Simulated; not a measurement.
**Ionisation energy and size from La²⁺ to Gd²⁺**

Aim: how ionisation energy and size change along these elements, and how far this level of theory lands from NIST. Each species and its ion are run in their NIST ground configurations.

The numbers are computed with a radial shooting solver on a logarithmic mesh, Libxc functionals (Dirac Kohn-Sham, PBE, spin-unpolarised, spherical densities, point nucleus; open shells are shared between the two j in proportion to 2j + 1), except any that are marked as measured or tabulated.

## 1. The atom as given

```
species : La²⁺, Ce²⁺, Pr²⁺, Nd²⁺, Pm²⁺, Sm²⁺, Eu²⁺, Gd²⁺
runs    : 16, each species and its next ion
```

## 2. La²⁺, [Xe] 5d1

Settings of this run:

```text
Z 57
configuration [Xe] 5d1
relativity Dirac
functional pbe,pbe
spin unpolarised
j_filling average
nucleus point
c 137.035999084
```

## 3. La³⁺, [Xe]

Input: that of step 2 with these lines changed.

```diff
@@ -1,3 +1,3 @@
 Z 57
-configuration [Xe] 5d1
+configuration [Xe]
 relativity Dirac
```

## 4. Ce²⁺, [Xe] 4f2

Input: that of step 3 with these lines changed.

```diff
@@ -1,3 +1,3 @@
-Z 57
-configuration [Xe]
+Z 58
+configuration [Xe] 4f2
 relativity Dirac
```

## 5. Ce³⁺, [Xe] 4f1

Input: that of step 4 with these lines changed.

```diff
@@ -1,3 +1,3 @@
 Z 58
-configuration [Xe] 4f2
+configuration [Xe] 4f1
 relativity Dirac
```

## 6. Pr²⁺, [Xe] 4f3

Input: that of step 5 with these lines changed.

```diff
@@ -1,3 +1,3 @@
-Z 58
-configuration [Xe] 4f1
+Z 59
+configuration [Xe] 4f3
 relativity Dirac
```

## 7. Pr³⁺, [Xe] 4f2

Input: that of step 6 with these lines changed.

```diff
@@ -1,3 +1,3 @@
 Z 59
-configuration [Xe] 4f3
+configuration [Xe] 4f2
 relativity Dirac
```

## 8. Nd²⁺, [Xe] 4f4

Input: that of step 7 with these lines changed.

```diff
@@ -1,3 +1,3 @@
-Z 59
-configuration [Xe] 4f2
+Z 60
+configuration [Xe] 4f4
 relativity Dirac
```

## 9. Nd³⁺, [Xe] 4f3

Input: that of step 8 with these lines changed.

```diff
@@ -1,3 +1,3 @@
 Z 60
-configuration [Xe] 4f4
+configuration [Xe] 4f3
 relativity Dirac
```

## 10. Pm²⁺, [Xe] 4f5

Input: that of step 9 with these lines changed.

```diff
@@ -1,3 +1,3 @@
-Z 60
-configuration [Xe] 4f3
+Z 61
+configuration [Xe] 4f5
 relativity Dirac
```

## 11. Pm³⁺, [Xe] 4f4

Input: that of step 10 with these lines changed.

```diff
@@ -1,3 +1,3 @@
 Z 61
-configuration [Xe] 4f5
+configuration [Xe] 4f4
 relativity Dirac
```

## 12. Sm²⁺, [Xe] 4f6

Input: that of step 11 with these lines changed.

```diff
@@ -1,3 +1,3 @@
-Z 61
-configuration [Xe] 4f4
+Z 62
+configuration [Xe] 4f6
 relativity Dirac
```

## 13. Sm³⁺, [Xe] 4f5

Input: that of step 12 with these lines changed.

```diff
@@ -1,3 +1,3 @@
 Z 62
-configuration [Xe] 4f6
+configuration [Xe] 4f5
 relativity Dirac
```

## 14. Eu²⁺, [Xe] 4f7

Input: that of step 13 with these lines changed.

```diff
@@ -1,3 +1,3 @@
-Z 62
-configuration [Xe] 4f5
+Z 63
+configuration [Xe] 4f7
 relativity Dirac
```

## 15. Eu³⁺, [Xe] 4f6

Input: that of step 14 with these lines changed.

```diff
@@ -1,3 +1,3 @@
 Z 63
-configuration [Xe] 4f7
+configuration [Xe] 4f6
 relativity Dirac
```

## 16. Gd²⁺, [Xe] 4f7 5d1

Input: that of step 15 with these lines changed.

```diff
@@ -1,3 +1,3 @@
-Z 63
-configuration [Xe] 4f6
+Z 64
+configuration [Xe] 4f7 5d1
 relativity Dirac
```

## 17. Gd³⁺, [Xe] 4f7

Input: that of step 16 with these lines changed.

```diff
@@ -1,3 +1,3 @@
 Z 64
-configuration [Xe] 4f7 5d1
+configuration [Xe] 4f7
 relativity Dirac
```

Q: Predict the outcome of this session. Wanted: for each run, species; configuration; Δ-SCF; NIST; −ε(HOMO); its level; widest level; its <r>.

As calculated:

```tsv
species	configuration	Δ-SCF (eV)	NIST (eV)	−ε(HOMO) (eV)	its level	widest level	its <r> (bohr)
La²⁺	[Xe] 5d1	18.938	19.177 (exp.)	14.592	5d5/2	5d5/2	2.60
Ce²⁺	[Xe] 4f2	20.501	20.197 (semi-emp.)	12.816	4f7/2	5p3/2	1.82
Pr²⁺	[Xe] 4f3	21.523	21.624 (exp.)	13.679	4f7/2	5p3/2	1.78
Nd²⁺	[Xe] 4f4	22.390	22.09 (semi-emp.)	14.386	4f7/2	5p3/2	1.74
Pm²⁺	[Xe] 4f5	23.134	22.4 (semi-emp.)	14.971	4f7/2	5p3/2	1.71
Sm²⁺	[Xe] 4f6	23.777	23.6 (semi-emp.)	15.457	4f7/2	5p3/2	1.68
Eu²⁺	[Xe] 4f7	24.332	24.84 (semi-emp.)	15.861	4f7/2	5p3/2	1.65
Gd²⁺	[Xe] 4f7 5d1	19.824	20.54 (semi-emp.)	15.025	5d5/2	5d5/2	2.39
```

Reference values: NIST Atomic Spectra Database (exp. measured, semi-emp. semi-empirical, theory a theoretical value adopted there). By these runs, which need not match the measured order, Eu²⁺ holds its electron most tightly (24.332 eV) and La²⁺ least (18.938 eV); the widest outer orbital is the 5d5/2 of La²⁺. The Δ-SCF values miss the measured or semi-empirical entries by -0.0 % in the signed mean; the largest miss is -3.5 % (Gd²⁺). For Ce²⁺, Pr²⁺, Nd²⁺, Pm²⁺, Sm²⁺, Eu²⁺ the highest level isn't the widest one, so −ε(HOMO) and <r> belong to different orbitals, and Δ-SCF follows the ion's typed configuration. Spin polarisation and multiplet splitting are left out, so open shells lie too high by an amount that depends on their filling. Sharing an open shell by 2j + 1 raises it above the true ground level by a part of the spin-orbit splitting, which enters the differences from NIST.

**Sources of the measured values.**

NIST Atomic Spectra Database reports: ionisation energy of La²⁺ 19.1773 eV; ionisation energy of Pr²⁺ 21.6237 ± 0.0025 eV.

Timing: 16 timed runs behind this took 0.13 to 0.17 s of wall time each (median 0.15 s), on one thread (processor not recorded).
